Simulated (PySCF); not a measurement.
**Th⁸²⁺, Pa⁸³⁺, U⁸⁴⁺: ionisation energies with spin-orbit coupling**

Wanted: the ionisation energy of these ions, up a ladder of methods.

The numbers are computed with PySCF 2.14.0 (two-component X2C-1e, generalised determinants), except any that are marked as measured or tabulated.

## (1) The system

- Elements: thorium (Z = 90), protactinium (Z = 91), uranium (Z = 92)
- Basis: one for each species, given in its step
- Hamiltonian: two-component X2C-1e, Gaussian nucleus, no Breit or QED terms; spin-orbit coupling, run by run: off; screened by Boettger's factors
- Core shells frozen in the correlated runs: none (for Th⁸²⁺)
- State 1: Th⁸²⁺: [He] 2s2 2p4; 2p1/2 filled at m_j = -1/2, +1/2; 2p3/2 filled at m_j = +1/2, +3/2
- State 2: Pa⁸³⁺: [He] 2s2 2p4; 2p1/2 filled at m_j = -1/2, +1/2; 2p3/2 filled at m_j = +1/2, +3/2
- State 3: U⁸⁴⁺: [He] 2s2 2p4; 2p1/2 filled at m_j = -1/2, +1/2; 2p3/2 filled at m_j = +1/2, +3/2
- Needed too, but not shown: Th⁸³⁺ [He] 2s2 2p3 (4S), Pa⁸⁴⁺ [He] 2s2 2p3 (4S), U⁸⁵⁺ [He] 2s2 2p3 (4S)
- Methods: GHF, GMP2

The outer shells:

Th82+ [He] 2s2 2p4
```
[He] core
2s [↑↓]
2p [↑↓][↑ ][↑ ]
```

Pa83+ [He] 2s2 2p4
```
[He] core
2s [↑↓]
2p [↑↓][↑ ][↑ ]
```

U84+ [He] 2s2 2p4
```
[He] core
2s [↑↓]
2p [↑↓][↑ ][↑ ]
```

A driver program built on PySCF's X2C-1e integrals ran all steps in one process from the settings above; there is no separate input file.

It was started by

```bash
> OMP_NUM_THREADS=1 python sorun2.py TASK.json OUT
```

The integrals over 108 functions and the set-up took 0.59 s of CPU time.

## (2) Th⁸²⁺: the ladder of methods

Basis: an uncontracted even-tempered set (16 s from 78 bohr⁻², ratio 2.4; 13 p from 100 bohr⁻², ratio 2.4; 5 d from 340 bohr⁻², ratio 2.6; 4 f from 510 bohr⁻², ratio 2.6).

GHF (spin-free):

Output:

```text
cycle= 1 E= -15335.6095182447  delta_E= -1.53e+04  |FDS-SDF|= 1.02
cycle= 2 E= -15335.6379313860  delta_E= -0.0284  |FDS-SDF|= 0.0164
cycle= 3 E= -15335.6379394000  delta_E= -8.01e-06  |FDS-SDF|= 0.000357
cycle= 4 E= -15335.6379394036  delta_E= -3.6e-09  |FDS-SDF|= 5.55e-06
```

Time after the integrals: 4 s (1 thread of AMD EPYC 7R43, shared host).

Occupied spinors (without spin-orbit coupling the j labels only name the start):

```
spinor shell  electrons  mean energy (eV)  weight of the nominal j  rms radius (bohr)
       1s1/2          2         -119755.4                    1.000             0.0158
       2s1/2          2          -29108.5                    1.000             0.0624
       2p3/2          2          -25962.7                    0.833             0.0583
       2p1/2          2          -25909.5                    0.667             0.0583
```

M_J = 2, ⟨J²⟩ = 6.000, ⟨L²⟩ = 2.000, ⟨S²⟩ = 2.000.

GMP2 (spin-free):

This step left no log, only its results.

It took 1.2 s on 1 thread of AMD EPYC 7R43, shared host, the integrals not counted.

With 8 electrons correlated and 20 very high virtual spinors dropped, the MP2 correlation energy is -0.35982 hartree. Largest pairs: 1s1/2-1s1/2 -0.0742, 2p3/2-2s1/2 -0.0610, 2p1/2-2p3/2 -0.0583, 2p1/2-2s1/2 -0.0464, 2p1/2-2p1/2 -0.0275.

At this charge the one-electron X2C treatment keeps the bare 1/r₁₂, with no two-electron picture change or Breit term, which inflates the 1s pair energies well beyond their four-component values.

GHF (screened spin-orbit):

Output:

```text
cycle= 1 E= -15460.6320490145  delta_E= -1.55e+04  |FDS-SDF|= 1.1
cycle= 2 E= -15460.6563542814  delta_E= -0.0243  |FDS-SDF|= 0.0362
cycle= 3 E= -15460.6564431904  delta_E= -8.89e-05  |FDS-SDF|= 0.00335
cycle= 4 E= -15460.6564440476  delta_E= -8.57e-07  |FDS-SDF|= 3.98e-05
cycle= 5 E= -15460.6564440477  delta_E= -9.09e-11  |FDS-SDF|= 3.11e-07
```

Time after the integrals: 8.8 s (1 thread of AMD EPYC 7R43, shared host).

Occupied spinors:

```
spinor shell  electrons  mean energy (eV)  weight of the nominal j  rms radius (bohr)
       1s1/2          2         -119648.5                    1.000             0.0158
       2s1/2          2          -29076.9                    1.000             0.0625
       2p1/2          2          -28550.7                    1.000             0.0522
       2p3/2          2          -24965.1                    1.000             0.0608
```

M_J = 2, ⟨J²⟩ = 6.000, ⟨L²⟩ = 3.351, ⟨S²⟩ = 1.389.

GMP2 (screened spin-orbit):

This step left no log, only its results.

It took 0.47 s on 1 thread of AMD EPYC 7R43, shared host, the integrals not counted.

With 8 electrons correlated and 20 very high virtual spinors dropped, the MP2 correlation energy is -0.37040 hartree. Largest pairs: 1s1/2-1s1/2 -0.0738, 2p1/2-2p3/2 -0.0600, 2p3/2-2s1/2 -0.0593, 2p1/2-2s1/2 -0.0485, 2p1/2-2p1/2 -0.0282.

## (3) Pa⁸³⁺: the ladder of methods

Basis: an uncontracted even-tempered set (16 s from 80 bohr⁻², ratio 2.4; 14 p from 100 bohr⁻², ratio 2.4; 5 d from 340 bohr⁻², ratio 2.6; 4 f from 520 bohr⁻², ratio 2.6).

GHF (spin-free):

Output:

```text
cycle= 1 E= -15733.6184757847  delta_E= -1.57e+04  |FDS-SDF|= 1.03
cycle= 2 E= -15733.6470721528  delta_E= -0.0286  |FDS-SDF|= 0.0163
cycle= 3 E= -15733.6470800619  delta_E= -7.91e-06  |FDS-SDF|= 0.000354
cycle= 4 E= -15733.6470800654  delta_E= -3.5e-09  |FDS-SDF|= 5.44e-06
```

Time after the integrals: 4.2 s (1 thread of AMD EPYC 7R43, shared host).

Occupied spinors (without spin-orbit coupling the j labels only name the start):

| spinor shell | electrons | mean energy (eV) | weight of the nominal j | rms radius (bohr) |
| --- | --- | --- | --- | --- |
| 1s1/2 | 2 | -122921.1 | 1.000 | 0.0155 |
| 2s1/2 | 2 | -29926.0 | 1.000 | 0.0614 |
| 2p3/2 | 2 | -26615.8 | 0.833 | 0.0575 |
| 2p1/2 | 2 | -26561.9 | 0.667 | 0.0575 |

M_J = 2, ⟨J²⟩ = 6.000, ⟨L²⟩ = 2.000, ⟨S²⟩ = 2.000.

GMP2 (spin-free):

This step left no log, only its results.

Time after the integrals: 1.1 s (1 thread of AMD EPYC 7R43, shared host).

With 8 electrons correlated and 26 very high virtual spinors dropped, the MP2 correlation energy is -0.36305 hartree. Largest pairs: 1s1/2-1s1/2 -0.0755, 2p3/2-2s1/2 -0.0613, 2p1/2-2p3/2 -0.0586, 2p1/2-2s1/2 -0.0467, 2p1/2-2p1/2 -0.0276.

GHF (screened spin-orbit):

Output:

```text
cycle= 1 E= -15866.5690919892  delta_E= -1.59e+04  |FDS-SDF|= 1.12
cycle= 2 E= -15866.5936124885  delta_E= -0.0245  |FDS-SDF|= 0.0353
cycle= 3 E= -15866.5936936854  delta_E= -8.12e-05  |FDS-SDF|= 0.00312
cycle= 4 E= -15866.5936944054  delta_E= -7.2e-07  |FDS-SDF|= 3.64e-05
cycle= 5 E= -15866.5936944055  delta_E= -6.91e-11  |FDS-SDF|= 2.91e-07
```

Time after the integrals: 9.4 s (1 thread of AMD EPYC 7R43, shared host).

Occupied spinors:

| spinor shell | electrons | mean energy (eV) | weight of the nominal j | rms radius (bohr) |
| --- | --- | --- | --- | --- |
| 1s1/2 | 2 | -122808.2 | 1.000 | 0.0155 |
| 2s1/2 | 2 | -29892.6 | 1.000 | 0.0615 |
| 2p1/2 | 2 | -29356.3 | 1.000 | 0.0513 |
| 2p3/2 | 2 | -25570.4 | 1.000 | 0.0601 |

M_J = 2, ⟨J²⟩ = 6.000, ⟨L²⟩ = 3.354, ⟨S²⟩ = 1.390.

GMP2 (screened spin-orbit):

The driver printed no log here.

It took 0.45 s on 1 thread of AMD EPYC 7R43, shared host, the integrals not counted.

With 8 electrons correlated and 26 very high virtual spinors dropped, the MP2 correlation energy is -0.37409 hartree. Largest pairs: 1s1/2-1s1/2 -0.0751, 2p1/2-2p3/2 -0.0602, 2p3/2-2s1/2 -0.0596, 2p1/2-2s1/2 -0.0490, 2p1/2-2p1/2 -0.0284.

## (4) U⁸⁴⁺: the ladder of methods

Basis: an uncontracted even-tempered set (16 s from 82 bohr⁻², ratio 2.4; 13 p from 110 bohr⁻², ratio 2.4; 5 d from 350 bohr⁻², ratio 2.6; 4 f from 530 bohr⁻², ratio 2.6).

GHF (spin-free):

Output:

```text
cycle= 1 E= -16138.7584309640  delta_E= -1.61e+04  |FDS-SDF|= 1.05
cycle= 2 E= -16138.7872172817  delta_E= -0.0288  |FDS-SDF|= 0.0167
cycle= 3 E= -16138.7872250875  delta_E= -7.81e-06  |FDS-SDF|= 0.000357
cycle= 4 E= -16138.7872250909  delta_E= -3.39e-09  |FDS-SDF|= 5.47e-06
```

It took 4 s on 1 thread of AMD EPYC 7R43, shared host, the integrals not counted.

Occupied spinors (without spin-orbit coupling the j labels only name the start):

| spinor shell | electrons | mean energy (eV) | weight of the nominal j | rms radius (bohr) |
| --- | --- | --- | --- | --- |
| 1s1/2 | 2 | -126145.9 | 1.000 | 0.0152 |
| 2s1/2 | 2 | -30760.8 | 1.000 | 0.0605 |
| 2p3/2 | 2 | -27278.5 | 0.833 | 0.0567 |
| 2p1/2 | 2 | -27223.9 | 0.667 | 0.0568 |

M_J = 2, ⟨J²⟩ = 6.000, ⟨L²⟩ = 2.000, ⟨S²⟩ = 2.000.

GMP2 (spin-free):

The driver printed no log here.

It took 1.2 s on 1 thread of AMD EPYC 7R43, shared host, the integrals not counted.

With 8 electrons correlated and 20 very high virtual spinors dropped, the MP2 correlation energy is -0.36622 hartree. Largest pairs: 1s1/2-1s1/2 -0.0768, 2p3/2-2s1/2 -0.0615, 2p1/2-2p3/2 -0.0588, 2p1/2-2s1/2 -0.0469, 2p1/2-2p1/2 -0.0277.

GHF (screened spin-orbit):

Output:

```text
cycle= 1 E= -16280.0000877684  delta_E= -1.63e+04  |FDS-SDF|= 1.16
cycle= 2 E= -16280.0248427568  delta_E= -0.0248  |FDS-SDF|= 0.0352
cycle= 3 E= -16280.0249170330  delta_E= -7.43e-05  |FDS-SDF|= 0.00297
cycle= 4 E= -16280.0249176387  delta_E= -6.06e-07  |FDS-SDF|= 3.4e-05
cycle= 5 E= -16280.0249176388  delta_E= -5.09e-11  |FDS-SDF|= 2.78e-07
```

It took 9.9 s on 1 thread of AMD EPYC 7R43, shared host, the integrals not counted.

Occupied spinors:

| spinor shell | electrons | mean energy (eV) | weight of the nominal j | rms radius (bohr) |
| --- | --- | --- | --- | --- |
| 1s1/2 | 2 | -126026.8 | 1.000 | 0.0152 |
| 2s1/2 | 2 | -30725.6 | 1.000 | 0.0605 |
| 2p1/2 | 2 | -30178.1 | 1.000 | 0.0505 |
| 2p3/2 | 2 | -26183.5 | 1.000 | 0.0593 |

M_J = 2, ⟨J²⟩ = 6.000, ⟨L²⟩ = 3.358, ⟨S²⟩ = 1.392.

GMP2 (screened spin-orbit):

The driver printed no log here.

Time after the integrals: 0.54 s (1 thread of AMD EPYC 7R43, shared host).

With 8 electrons correlated and 20 very high virtual spinors dropped, the MP2 correlation energy is -0.37777 hartree. Largest pairs: 1s1/2-1s1/2 -0.0765, 2p1/2-2p3/2 -0.0604, 2p3/2-2s1/2 -0.0598, 2p1/2-2s1/2 -0.0494, 2p1/2-2p1/2 -0.0286.

## (5) The energy differences

Ionisation energy: Th⁸²⁺ [He] 2s2 2p4 [2p1/2^2 2p3/2^2, M_J = 2] → Th⁸³⁺ [He] 2s2 2p3 [2p1/2^2 2p3/2^1, M_J = 3/2].

```
                    method  value (eV)  less the reference (eV)
           GHF (spin-free)     25866.9                   +926.9
          GMP2 (spin-free)     25868.8                   +928.8
 GHF (screened spin-orbit)     24962.8                    +22.8
GMP2 (screened spin-orbit)     24963.5                    +23.5
```

Reference: 24940 ± 170 eV (theoretical estimate listed by NIST; NIST Atomic Spectra Database, ionization energies). For this ion Breit and QED terms and the two-electron picture change, all absent here, are large against electron correlation. The spin-free rows have the spin-orbit operator switched off.

Ionisation energy: Pa⁸³⁺ [He] 2s2 2p4 [2p1/2^2 2p3/2^2, M_J = 2] → Pa⁸⁴⁺ [He] 2s2 2p3 [2p1/2^2 2p3/2^1, M_J = 3/2].

| method | value (eV) | less the reference (eV) |
| --- | --- | --- |
| GHF (spin-free) | 26518.7 | +978.7 |
| GMP2 (spin-free) | 26520.7 | +980.7 |
| GHF (screened spin-orbit) | 25568.1 | +28.1 |
| GMP2 (screened spin-orbit) | 25568.8 | +28.8 |

Reference: 25540 ± 190 eV (theoretical estimate listed by NIST; NIST Atomic Spectra Database, ionization energies). For this ion Breit and QED terms and the two-electron picture change, all absent here, are large against electron correlation. The spin-free rows have the spin-orbit operator switched off.

Ionisation energy: U⁸⁴⁺ [He] 2s2 2p4 [2p1/2^2 2p3/2^2, M_J = 2] → U⁸⁵⁺ [He] 2s2 2p3 [2p1/2^2 2p3/2^1, M_J = 3/2].

| method | value (eV) | less the reference (eV) |
| --- | --- | --- |
| GHF (spin-free) | 27180.2 | +1030.2 |
| GMP2 (spin-free) | 27182.1 | +1032.1 |
| GHF (screened spin-orbit) | 26181.2 | +31.2 |
| GMP2 (screened spin-orbit) | 26181.9 | +31.9 |

Reference: 26150 ± 200 eV (theoretical estimate listed by NIST; NIST Atomic Spectra Database, ionization energies). For this ion Breit and QED terms and the two-electron picture change, all absent here, are large against electron correlation. The spin-free rows have the spin-orbit operator switched off.

The differences also use runs on Th⁸³⁺ [He] 2s2 2p3 (4S), Pa⁸⁴⁺ [He] 2s2 2p3 (4S), U⁸⁵⁺ [He] 2s2 2p3 (4S), which are not shown here.

## (6) Results

```
                quantity                                                                                  value
ionisation energy, Th⁸²⁺  GHF (spin-free) 25866.9, GMP2 (screened spin-orbit) 24963.5 eV; reference 24940 ± 170
ionisation energy, Pa⁸³⁺  GHF (spin-free) 26518.7, GMP2 (screened spin-orbit) 25568.8 eV; reference 25540 ± 190
 ionisation energy, U⁸⁴⁺  GHF (spin-free) 27180.2, GMP2 (screened spin-orbit) 26181.9 eV; reference 26150 ± 200
```

For the first difference the methods span 905.96 eV, from GHF (screened spin-orbit) (24962.8) to GMP2 (spin-free) (25868.8). The reference is uncertain or not like for like (spin-orbit coupling or other relativistic terms), so no ranking of close methods is drawn. Spin-orbit coupling moves the first difference by -905.272 eV at GMP2. All values hold for this basis alone; no basis-set limit was taken.
